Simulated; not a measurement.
# Ta2CN: a trial structure relaxed, part 3 of 3

Aim: relax Ta2CN from this start, CsAgCl2 type (Cmcm, No. 63), and see where it ends.

DFT PBE, scalar-relativistic, plane waves, PAW.

**4. Full relaxation (candidate A)**


input.yaml

```yaml
crystal:
  lattice:
    - [1.4830546057, -7.2417532164, 0.0]
    - [1.4830546057, 7.2417532164, 0.0]
    - [0.0, 0.0, 4.2893653221]
  atoms:
    - { symbol: Ta, position: [0.8119402519, 0.1880597481, 0.25] }
    - { symbol: Ta, position: [0.1880597481, 0.8119402519, 0.75] }
    - { symbol: Ta, position: [0.0543441322, 0.9456558678, 0.25] }
    - { symbol: Ta, position: [0.9456558678, 0.0543441322, 0.75] }
    - { symbol: C, position: [0.4322904703, 0.5677095297, 0.25] }
    - { symbol: C, position: [0.5677095297, 0.4322904703, 0.75] }
    - { symbol: "N", position: [0.201181715, 0.798818285, 0.25] }
    - { symbol: "N", position: [0.798818285, 0.201181715, 0.75] }
basis:
  ecutwfc: 420
kpoints:
  mp_grid: { grid: [14, 14, 10] }
hamiltonian:
  xc: pbe
scf:
  occupations: { method: gaussian, width: 0.1 }
output:
  forces: true
  stress: true
  eigenvalues: true
relax:
  adjacent_minimum: "off"
  f_tol: 0.01
  max_steps: 80
  cell: { stress_tol: 0.05 }
```

Launch:

```
$ dft run input.yaml --threads 1 --pin off --max-ram 2560MiB --backend cpu --events-out ev --progress --plain --runs-dir out
```

The program printed:

```text
Warning: RAYON_NUM_THREADS=1 ignored (pool sized by the plan → 1); use --threads N
basis.fft_grid_basis auto: the FFT boxes are laid along the combinations [[1, 1, 0], [0, 1, 0], [0, 0, 1]] of the cell's own vectors, 2.966, 7.392 and 4.289 Å long. The dense box has 20×50×30 points. Along the cell's own vectors, as sized, it would have 50×50×30, 2.50 times as many. Of the 8 symmetry operations that the crystal satisfies within crystal.symmetry.tolerance (time reversal apart; of a slab, those that keep its plane) the dense box along the cell's own vectors carries 8, and the one as laid loses 4 of those. basis.fft_grid_basis: typed keeps the cell's own vectors: state it where this run's energies or levels are differenced outside the engine with another run's, or held beside a run that keeps those vectors.
[... 10 set-up lines as earlier in the session ...]
Crystal: 8 atoms, lattice volume = 92.135 Å³
Basis set: ecut = 420 eV, 1787 PW (Γ), FFT grids on a1+a2, a2, a3, exchange–correlation on 40×100×60 points (8 copies of the dense FFT grid, shifted against one another)
Bands: 43, of which v1, the nominal top of the filled ones, is band 35 counted from 1 (34 counted from 0)
[... 2 set-up lines as earlier in the session ...]
k-points: 342 of 1960
[... 10 set-up lines as earlier in the session ...]
SCF iter   1: F=—  HF=-41001.670271 eV  |F-HF|=—  |Δ(HF+E_count)|=         —  Δρ=7.02e-3  dr2=4.92e-2  ethr=1.77e-3  ⟨swp⟩=5.7  Hψ=58241  notcnv=0  defer=12
preconditioner: auto → Kerker (q_TF=auto, 2.606 Å⁻¹)  [metal: Δε(μ)=0.008 eV  Ē_g=8.242 eV  σ=0.100 eV  W_gap=0.04  n_scr=24 (ndim 8)  ℏωp=23.8 eV  f_vac=0.000  D(μ)=3.33/eV (n_scr^D=22)]
SCF iter   2: F=—  HF=-41001.665709 eV  |F-HF|=—  |Δ(HF+E_count)|=   4.56e-3  Δρ=3.84e-3  dr2=1.20e-2  ethr=7.02e-5  ⟨swp⟩=1.0  Hψ=17454  notcnv=0  defer=15
SCF iter   3: F=—  HF=-41001.665239 eV  |F-HF|=—  |Δ(HF+E_count)|=   4.70e-4  Δρ=1.01e-3  dr2=1.10e-3  ethr=1.71e-5  ⟨swp⟩=2.5  Hψ=22100  notcnv=0  defer=15
SCF iter   4: F=—  HF=-41001.665140 eV  |F-HF|=—  |Δ(HF+E_count)|=   9.91e-5  Δρ=2.84e-4  dr2=2.03e-4  ethr=1.56e-6  ⟨swp⟩=2.0  Hψ=19514  notcnv=0  defer=15
SCF iter   5: F=—  HF=-41001.665119 eV  |F-HF|=—  |Δ(HF+E_count)|=   2.16e-5  Δρ=1.30e-4  dr2=2.80e-5  ethr=2.90e-7  ⟨swp⟩=2.0  Hψ=18219  notcnv=0  defer=15
SCF iter   6: F=—  HF=-41001.664844 eV  |F-HF|=—  |Δ(HF+E_count)|=   2.75e-4  Δρ=2.68e-5  dr2=1.41e-6  ethr=4.01e-8  ⟨swp⟩=2.0  Hψ=20521  notcnv=0  defer=15
SCF iter   7: F=-41001.664844 eV  HF=-41001.664844 eV  |F-HF|=1.42e-8  |Δ(HF+E_count)|=   3.18e-8  Δρ=6.10e-6  dr2=3.64e-8  ethr=1.43e-10  ⟨swp⟩=9.3  Hψ=68069  notcnv=0
SCF 1 converged in 7 iterations: F = -41001.664844 eV  dr2 = 3.64e-8
relax step   1: F+E_penalty+E_count = -41001.66484387 eV  Δ(F+E_penalty+E_count) = +0.000e0 eV  max|allowed force component| = 1.398e-1 eV/Å  Δτ_max = 0.0000 Å  P = -0.170 GPa  Ω = 92.135 Å³  (7 SCF iters, dr2 threshold 1.00e-7 eV, accepted)
Crystal: 8 atoms, lattice volume = 91.872 Å³
[... 2 set-up lines as earlier in the session ...]
iter 1 solved again at ethr=1.73e-5 eV; its pass at ethr=3.10e-3 eV (dr2=1.21e-2 eV) is discarded
SCF iter   1: F=—  HF=-41001.673950 eV  |F-HF|=—  |Δ(HF+E_count)|=         —  Δρ=2.08e-3  dr2=1.24e-2  ethr=1.73e-5  ⟨swp⟩=1.4  Hψ=70158  notcnv=0
preconditioner: auto → Kerker (q_TF=auto, 2.607 Å⁻¹)  [metal: Δε(μ)=0.003 eV  Ē_g=8.234 eV  σ=0.100 eV  W_gap=0.02  n_scr=24 (ndim 8)  ℏωp=23.9 eV  f_vac=0.000  D(μ)=3.01/eV (n_scr^D=18)]
SCF iter   2: F=—  HF=-41001.672758 eV  |F-HF|=—  |Δ(HF+E_count)|=   1.19e-3  Δρ=1.03e-3  dr2=2.27e-3  ethr=1.73e-5  ⟨swp⟩=1.2  Hψ=14771  notcnv=0
SCF iter   3: F=—  HF=-41001.672390 eV  |F-HF|=—  |Δ(HF+E_count)|=   3.68e-4  Δρ=2.77e-4  dr2=1.71e-4  ethr=3.24e-6  ⟨swp⟩=1.4  Hψ=14925  notcnv=0
SCF iter   4: F=—  HF=-41001.672088 eV  |F-HF|=—  |Δ(HF+E_count)|=   3.02e-4  Δρ=9.58e-5  dr2=8.82e-6  ethr=2.44e-7  ⟨swp⟩=2.0  Hψ=19041  notcnv=0
SCF iter   5: F=—  HF=-41001.672086 eV  |F-HF|=—  |Δ(HF+E_count)|=   1.81e-6  Δρ=3.86e-5  dr2=1.70e-6  ethr=1.14e-9  ⟨swp⟩=8.2  Hψ=68608  notcnv=0
SCF iter   6: F=-41001.672085 eV  HF=-41001.672086 eV  |F-HF|=2.82e-7  |Δ(HF+E_count)|=   3.19e-7  Δρ=1.10e-5  dr2=3.36e-7  ethr=1.14e-9  ⟨swp⟩=4.4  Hψ=48574  notcnv=0
SCF 2 converged in 6 iterations: F = -41001.672085 eV  dr2 = 3.36e-7
relax step   2: F+E_penalty+E_count = -41001.67208541 eV  Δ(F+E_penalty+E_count) = -7.242e-3 eV  max|allowed force component| = 6.293e-2 eV/Å  Δτ_max = 0.0061 Å  P = +0.197 GPa  Ω = 91.872 Å³  energy of the carried Pulay correction = +5.840e-4 eV  (6 SCF iters, dr2 threshold 8.00e-7 eV, accepted)
Crystal: 8 atoms, lattice volume = 91.939 Å³
Basis set: ecut = 420 eV, 1775 PW (Γ), FFT grids on a1+a2, a2, a3, exchange–correlation on 40×100×60 points (8 copies of the dense FFT grid, shifted against one another)
iter 1 solved again at ethr=2.54e-5 eV; its pass at ethr=3.10e-3 eV (dr2=1.78e-2 eV) is discarded
SCF iter   1: F=—  HF=-41001.676542 eV  |F-HF|=—  |Δ(HF+E_count)|=         —  Δρ=3.30e-3  dr2=1.82e-2  ethr=2.54e-5  ⟨swp⟩=1.1  Hψ=72211  notcnv=0  defer=7
preconditioner: auto → Kerker (q_TF=auto, 2.607 Å⁻¹)  [metal: Δε(μ)=0.004 eV  Ē_g=8.234 eV  σ=0.100 eV  W_gap=0.02  n_scr=24 (ndim 8)  ℏωp=23.9 eV  f_vac=0.000  D(μ)=2.80/eV (n_scr^D=18)]
SCF iter   2: F=—  HF=-41001.674452 eV  |F-HF|=—  |Δ(HF+E_count)|=   2.09e-3  Δρ=1.72e-3  dr2=4.01e-3  ethr=2.54e-5  ⟨swp⟩=1.2  Hψ=14790  notcnv=0
SCF iter   3: F=—  HF=-41001.673680 eV  |F-HF|=—  |Δ(HF+E_count)|=   7.72e-4  Δρ=3.89e-4  dr2=3.32e-4  ethr=5.73e-6  ⟨swp⟩=1.2  Hψ=14831  notcnv=0
SCF iter   4: F=—  HF=-41001.673362 eV  |F-HF|=—  |Δ(HF+E_count)|=   3.17e-4  Δρ=1.40e-4  dr2=2.78e-5  ethr=4.74e-7  ⟨swp⟩=2.0  Hψ=20045  notcnv=0
SCF iter   5: F=—  HF=-41001.673358 eV  |F-HF|=—  |Δ(HF+E_count)|=   4.26e-6  Δρ=4.78e-5  dr2=3.80e-6  ethr=3.98e-8  ⟨swp⟩=2.0  Hψ=20520  notcnv=0
SCF iter   6: F=-41001.673357 eV  HF=-41001.673357 eV  |F-HF|=3.50e-7  |Δ(HF+E_count)|=   7.46e-7  Δρ=1.64e-5  dr2=4.45e-7  ethr=1.14e-9  ⟨swp⟩=7.7  Hψ=63948  notcnv=0
the search or the solves at the SCF's close seem to have found levels that the self-consistency loop had missed (the run counts 1). By its estimate they hold under 1e-12 electrons; where the run keeps them, the occupations were computed again with them
SCF 3 converged in 6 iterations: F = -41001.673357 eV  dr2 = 4.45e-7
relax step   3: F+E_penalty+E_count = -41001.67335704 eV  Δ(F+E_penalty+E_count) = -1.272e-3 eV  max|allowed force component| = 1.050e-1 eV/Å  Δτ_max = 0.0112 Å  P = -0.312 GPa  Ω = 91.939 Å³  energy of the carried Pulay correction = +4.346e-4 eV  (6 SCF iters, dr2 threshold 8.00e-7 eV, accepted)
[... 9 lines left out ...]
relax step   4: F+E_penalty+E_count = -41001.67603309 eV  Δ(F+E_penalty+E_count) = -2.676e-3 eV  max|allowed force component| = 1.477e-2 eV/Å  Δτ_max = 0.0036 Å  P = -0.002 GPa  Ω = 91.865 Å³  energy of the carried Pulay correction = +5.998e-4 eV  (5 SCF iters, dr2 threshold 8.00e-7 eV, accepted)
[... 9 lines left out ...]
relax step   5: F+E_penalty+E_count = -41001.67606162 eV  Δ(F+E_penalty+E_count) = -2.853e-5 eV  max|allowed force component| = 7.576e-3 eV/Å  Δτ_max = 0.0016 Å  P = +0.022 GPa  Ω = 91.860 Å³  energy of the carried Pulay correction = +6.110e-4 eV  (5 SCF iters, dr2 threshold 1.53e-8 eV, accepted)
[... 9 lines left out ...]
relax step   6: F+E_penalty+E_count = -41001.67562294 eV  Δ(F+E_penalty+E_count) = +4.387e-4 eV  max|allowed force component| = 7.366e-3 eV/Å  Δτ_max = 0.0000 Å  P = +0.013 GPa  Ω = 91.860 Å³  stress off target by 8.32e-2 GPa  SCF on the basis re-selected at this cell (its energy is not comparable with the rows above)  (6 SCF iters)
[... 11 lines left out ...]
relax step   7: F+E_penalty+E_count = -41001.67564606 eV  Δ(F+E_penalty+E_count) = -2.313e-5 eV  max|allowed force component| = 2.561e-3 eV/Å  Δτ_max = 0.0007 Å  P = -0.012 GPa  Ω = 91.859 Å³  energy of the carried Pulay correction = +5.897e-6 eV  (5 SCF iters, dr2 threshold 1.73e-8 eV, accepted)
iter 1 solved again at ethr=5.96e-8 eV; its pass at ethr=3.10e-3 eV (dr2=4.17e-5 eV) is discarded
SCF iter   1: F=—  HF=-41001.675902 eV  |F-HF|=—  |Δ(HF+E_count)|=         —  Δρ=8.64e-6  dr2=2.69e-8  ethr=5.96e-8  ⟨swp⟩=3.4  Hψ=97608  notcnv=0
preconditioner: auto → Kerker (q_TF=auto, 2.607 Å⁻¹)  [metal: Δε(μ)=0.003 eV  Ē_g=8.239 eV  σ=0.100 eV  W_gap=0.02  n_scr=24 (ndim 8)  ℏωp=23.9 eV  f_vac=0.000  D(μ)=2.86/eV (n_scr^D=18)]
SCF iter   2: F=—  HF=-41001.675646 eV  |F-HF|=—  |Δ(HF+E_count)|=   2.56e-4  Δρ=5.43e-6  dr2=1.47e-8  ethr=3.84e-11  ⟨swp⟩=3.0  Hψ=36186  notcnv=0
SCF iter   3: F=—  HF=-41001.675646 eV  |F-HF|=—  |Δ(HF+E_count)|=  4.00e-10  Δρ=3.39e-6  dr2=4.89e-9  ethr=2.10e-11  ⟨swp⟩=1.9  Hψ=16026  notcnv=0
SCF iter   4: F=—  HF=-41001.675646 eV  |F-HF|=—  |Δ(HF+E_count)|=   1.10e-9  Δρ=7.99e-7  dr2=7.01e-10  ethr=6.99e-12  ⟨swp⟩=2.0  Hψ=19123  notcnv=0
SCF iter   5: F=—  HF=-41001.675646 eV  |F-HF|=—  |Δ(HF+E_count)|=  8.00e-11  Δρ=7.39e-7  dr2=2.26e-10  ethr=1.00e-12  ⟨swp⟩=2.0  Hψ=21241  notcnv=0
SCF iter   6: F=-41001.675646 eV  HF=-41001.675646 eV  |F-HF|=0.00e0  |Δ(HF+E_count)|=  5.09e-11  Δρ=4.17e-7  dr2=6.28e-11  ethr=1.00e-12  ⟨swp⟩=4.9  Hψ=50258  notcnv=0
SCF 8 converged in 6 iterations: F = -41001.675646 eV  dr2 = 6.28e-11
relax step   8: F+E_penalty+E_count = -41001.67564562 eV  Δ(F+E_penalty+E_count) = +4.382e-7 eV  max|allowed force component| = 2.533e-3 eV/Å  Δτ_max = 0.0000 Å  P = -0.012 GPa  Ω = 91.859 Å³  stress off target by 3.13e-2 GPa  SCF on the basis re-selected at this cell (its energy is not comparable with the rows above)  (6 SCF iters)
basis re-selected at this cell: Δ(F+E_penalty+E_count) = +4.382e-7 eV, ΔP = -0.000 GPa vs the last step (what re-selecting the basis moved, of the pressure what is left beyond the Pulay correction that the steps carried, after the strain that the cell walked since its last selection, with what the two solves' SCF thresholds leave and, on support functions, any second-order correction that the steps lacked; it is no measure of the basis error at this ecutwfc). This SCF's stress stands 3.13e-2 GPa from its target on what of the cell is left free (relax.cell.stress_tol is 5.00e-2 GPa) and its largest allowed force component is 2.53e-3 eV/Å (relax.f_tol is 1.00e-2 eV/Å): within both
SCF converged after 6 iterations
Free energy (F): -41001.675646 eV
Harris-Foulkes:  -41001.675646 eV  (|F-HF|=0.00e0)
Internal energy: -41001.661328 eV  (E = F + TS)
E sigma→0 (E₀):  -41001.668487 eV
Entropy (-TS):   -0.014318 eV (-1.790 meV/atom)
Fermi energy:    19.028774 eV
--- Per-component energies (eV) ---
  E_band       = -300.170778
  E_kinetic    = 1906.257909
  E_local      = -2549.915113  (includes V_loc(G=0)·N_el)
  E_nonlocal   = 202.674632
  E_hartree    = 868.487578
  E_xc         = -1092.739263
  E_vxc        = -1091.805700  (∫ρ·V_xc dr)
  E_paw        = -34039.898541  (= ΣΔE_a)
  E_vpaw       = -504.358525  (= ΣTr[D̂ρ^β])
  E_aug_tail   = 0.000928  (compensation charges beyond the density's cutoff)
  E_ewald      = -6296.529458
  E_smearing   = -0.014318  (= −TS)
  E_closure    = 0.000000  (closes the sum)
  Σ components = -41001.675646   (vs F -41001.675646, Δ=0.00e0)
--- Forces (eV/Å), atoms counted from 1 ---
  atom   1  Ta     0.00000000     0.00253338     0.00000000
  atom   2  Ta     0.00000000    -0.00253338     0.00000000
  atom   3  Ta    -0.00000000    -0.00088146     0.00000000
  atom   4  Ta     0.00000000     0.00088146     0.00000000
  atom   5  C     -0.00000000     0.00068925     0.00000000
  atom   6  C     -0.00000000    -0.00068925     0.00000000
  atom   7  N      0.00000000    -0.00037598     0.00000000
  atom   8  N      0.00000000     0.00037598     0.00000000
  max |Σ_I F_I| component: 1.39e-17 eV/Å
--- Stress (GPa, compression-positive) ---
        0.014088       0.000000      -0.000000
       -0.000000      -0.031279       0.000000
       -0.000000       0.000000      -0.017915
  P = ⅓ Tr σ = -0.0117 GPa (-0.117 kbar)
--- Band table (eV; the first three rows and the last of 342) ---
  k-point 0: bands = ["-49.9470", "-49.9141", "-49.1974", "-49.0770", "-16.8759", "-16.5684", "-16.5598", "-16.4035", "-16.2390", "-16.1506", "-16.1320", "-16.0238", "-15.5640", "-15.5039", "-15.3428", "-15.2781", "1.8762", "2.8352", "6.3392", "7.5959", "11.7187", "12.0537", "13.0538", "14.3868", "14.5224", "14.9288", "15.0512", "15.4850", "15.6298", "15.8497", "16.5695", "16.9836", "17.0434", "17.1015", "17.3924", "18.8687", "19.1238", "19.4833", "19.7456", "21.4123", "21.7092", "21.9551", "22.0259"]
  k-point 1: bands = ["-49.9462", "-49.9148", "-49.1945", "-49.0800", "-16.8732", "-16.6262", "-16.5216", "-16.4387", "-16.2361", "-16.1344", "-16.1192", "-16.0174", "-15.5517", "-15.5001", "-15.3468", "-15.2819", "1.9637", "2.8945", "6.4149", "7.6219", "11.5781", "11.9485", "12.9763", "14.1119", "14.5844", "14.6228", "14.8881", "15.3922", "15.5542", "16.2345", "16.5222", "16.6482", "16.9916", "17.1303", "17.2709", "18.9423", "19.0267", "19.7166", "19.9434", "21.4524", "22.0033", "22.0669", "22.0718"]
  k-point 2: bands = ["-49.9436", "-49.9170", "-49.1862", "-49.0888", "-16.8718", "-16.7084", "-16.4867", "-16.4817", "-16.2279", "-16.1412", "-16.0786", "-16.0156", "-15.5127", "-15.4890", "-15.3585", "-15.2894", "2.2104", "3.0499", "6.6329", "7.6879", "11.2079", "11.6443", "12.7421", "13.5546", "13.9831", "14.4743", "14.7891", "15.1710", "15.5558", "15.8840", "16.6418", "16.7485", "16.7557", "17.0029", "17.3337", "18.7598", "19.1421", "20.2837", "20.4309", "21.6379", "22.1530", "22.2071", "22.3515"]
  k-point 341: bands = ["-49.9298", "-49.9298", "-49.1380", "-49.1380", "-16.8522", "-16.8522", "-16.5012", "-16.5012", "-16.1827", "-16.1827", "-16.0458", "-16.0458", "-15.4244", "-15.4244", "-15.3427", "-15.3427", "3.2914", "3.2914", "7.2961", "7.2961", "11.0700", "11.0700", "12.0880", "12.0880", "12.8149", "12.8149", "14.4448", "14.4448", "15.8758", "15.8758", "16.7328", "16.7328", "16.8825", "16.8825", "18.0777", "18.0777", "20.9432", "20.9432", "21.5361", "21.5361", "22.1663", "22.1663", "22.5707"]
--- Relaxed structure (6 steps of the walk, 6 accepted, 2 SCFs on fresh bases) ---
  F+E_penalty+E_count = -41001.67564562 eV   max|allowed force component| = 2.533e-3 eV/Å   (the final SCF, on the basis selected at the relaxed cell)
  cell:  # Å, volume = 91.8588 Å³
    - [1.475579949944542, -7.316468651223431, 5.5149741217271154e-34]
    - [1.475579949944542, 7.316468651223431, 3.970977854971355e-34]
    - [1.371787434514299e-33, -4.5726247817143303e-35, 4.254285395481529]
  atoms:
    - { symbol: Ta, position: [0.8110703179387899, 0.18892968206120997, 0.24999999999999997] }
    - { symbol: Ta, position: [0.18892968206120997, 0.8110703179387899, 0.75] }
    - { symbol: Ta, position: [0.05478143369587274, 0.9452185663041272, 0.24999999999999997] }
    - { symbol: Ta, position: [0.9452185663041272, 0.05478143369587274, 0.75] }
    - { symbol: C, position: [0.43183653181531145, 0.5681634681846884, 0.24999999999999997] }
    - { symbol: C, position: [0.5681634681846884, 0.43183653181531145, 0.75] }
    - { symbol: N, position: [0.20031276727689817, 0.7996872327231017, 0.24999999999999997] }
    - { symbol: N, position: [0.7996872327231017, 0.20031276727689817, 0.75] }
```

Run time: 8.5 min. Hardware: 1 thread of Arm Neoverse V2, shared host; peak memory 1.1 GiB.

The steps of the relaxation:

| step | E - E(step 1) (eV/cell) | largest force component (eV/Å) | pressure (GPa) | volume (Å³) |
| --- | --- | --- | --- | --- |
| 1 | 0.0000 | 0.1398 | -0.17 | 92.13 |
| 2 | -0.0072 | 0.0629 | 0.20 | 91.87 |
| 3 | -0.0085 | 0.1050 | -0.31 | 91.94 |
| 4 | -0.0112 | 0.0148 | 0.00 | 91.87 |
| 5 | -0.0112 | 0.0076 | 0.02 | 91.86 |
| 6 | -0.0108 | 0.0074 | 0.01 | 91.86 |
| 7 | -0.0108 | 0.0026 | -0.01 | 91.86 |
| 8 | -0.0108 | 0.0025 | -0.01 | 91.86 |

Step 1 is the start. Steps 6, 8 each repeat the geometry before them on a plane-wave basis chosen anew, so the energy can jump there without any move.

Lengths and angles in the start's conventional setting:

|  | before | after | change |
| --- | --- | --- | --- |
| a (Å) | 2.966 | 2.951 | -0.5 % |
| b (Å) | 14.484 | 14.633 | +1.0 % |
| c (Å) | 4.289 | 4.254 | -0.8 % |
| volume (Å³/atom) | 11.52 | 11.48 | -0.3 % |
| shortest distance (Å) | 2.127 | 2.130 | +0.1 % |
| space group (0.01 Å) | Cmcm | Cmcm | same |

Forces and stress were held to the start's 8 operations: a distortion of lower symmetry was not tested.

**5. A run with other settings**

input.yaml

```yaml
crystal:
  lattice:
    - [1.4755799499, -7.3164686512, 0.0]
    - [1.4755799499, 7.3164686512, 0.0]
    - [0.0, 0.0, 4.2542853955]
  atoms:
    - { symbol: Ta, position: [0.8110703179, 0.1889296821, 0.25] }
    - { symbol: Ta, position: [0.1889296821, 0.8110703179, 0.75] }
    - { symbol: Ta, position: [0.0547814337, 0.9452185663, 0.25] }
    - { symbol: Ta, position: [0.9452185663, 0.0547814337, 0.75] }
    - { symbol: C, position: [0.4318365318, 0.5681634682, 0.25] }
    - { symbol: C, position: [0.5681634682, 0.4318365318, 0.75] }
    - { symbol: "N", position: [0.2003127673, 0.7996872327, 0.25] }
    - { symbol: "N", position: [0.7996872327, 0.2003127673, 0.75] }
basis:
  ecutwfc: 420
  ecutrho_ratio: 2
kpoints:
  mp_grid: { grid: [14, 14, 10] }
hamiltonian:
  xc: pbe
scf:
  occupations: { method: gaussian, width: 0.1 }
  max_iter: 75
output:
  forces: true
  eigenvalues: true
  stress: true
```

Launch:

```
$ dft run input.yaml --threads 1 --pin off --max-ram 2560MiB --backend cpu --events-out ev --progress --plain --runs-dir out
```

The program printed, shortened:

```text
Warning: basis.ecutrho_ratio = 2 (ecutrho = 840 eV) is below the records' recommended 1680 eV
settings of this run that can trade accuracy for cost: basis.ecutrho_ratio < 4. Do not mix this run's numbers with those of runs without the same settings; the input reference describes each key
Warning: RAYON_NUM_THREADS=1 ignored (pool sized by the plan → 1); use --threads N
[...]
[... 2 set-up lines as earlier in the session ...]
[...]
  atom   7  N      0.00000000     0.00058878     0.00000000
  atom   8  N     -0.00000000    -0.00058878    -0.00000000
[...]
--- Stress (GPa, compression-positive) ---
        0.106849      -0.000000      -0.000000
       -0.000000       0.043256      -0.000000
       -0.000000      -0.000000       0.071170
  P = ⅓ Tr σ = 0.0738 GPa (0.738 kbar)
--- Band table (eV; the first three rows and the last of 342) ---
[...]
settings of this run that can trade accuracy for cost: basis.ecutrho_ratio < 4. Do not mix this run's numbers with those of runs without the same settings; the input reference describes each key
```

Run time: 96 s. Hardware: 1 thread of Arm Neoverse V2, shared host; peak memory 1.2 GiB.

**6. Can this result be trusted?**

The run converged and reported no error, with warnings (cutoff below recommended). Its log warns: «basis.ecutrho_ratio = 2 (ecutrho = 840 eV) is below the records' recommended 1680 eV»

In the input, basis.ecutrho_ratio is 2. The risk: density grid too coarse. No harm here: the energy lies within 1 meV an atom of the sound run's.

The way back: delete basis.ecutrho_ratio (the default then holds).

```
    run     ending  energy change  pressure (GPa)  gap (eV)  force (eV/Å)  cycles     time
 step 4  converged              0             0.0      0.00          0.00       -  8.5 min
altered  converged  -0.6 meV/atom             0.1      0.00          0.00       7     96 s
```

Changing the numerical grids moves the energy by -0.6 meV/atom. The log warns that the cutoff is under what these potentials recommend, so the shift holds truncation error.

**7. Ranking**

The summary covers parts 1 to 3.

Formation energies count from the elements, computed with the same settings in runs not shown here.

Rows marked E are candidates relaxed earlier by the same steps.

```
candidate                                                                start  space group at the end  atoms  volume (Å³/atom)  energy above the lowest (meV/atom)  gap on the mesh (eV)  formation energy (eV/atom)
       E3                            layered alpha-NaFeO2 type (R-3m, No. 166)                    R-3m      4             11.10                                 0.0                  0.00                      -0.771
       E1  structure listed in a database for this formula (I4_1/amd, No. 141)                I4_1/amd      8             11.03                                26.6                  0.00                      -0.745
       E2    structure listed in a database for this formula (P4/mmm, No. 123)                  P4/mmm      4             10.99                                41.9                  0.00                      -0.730
        A                                          CsAgCl2 type (Cmcm, No. 63)                    Cmcm      8             11.48                               427.4                  0.00                      -0.344
```

The lowest is E3, in R-3m; E1 follows 27 meV/atom higher. Other structures, not tried here, may lie lower. With -0.77 eV/atom the lowest lies under the elements, which doesn't yet make it stable against other compounds of them. The runs treat Ta without spin-orbit coupling.
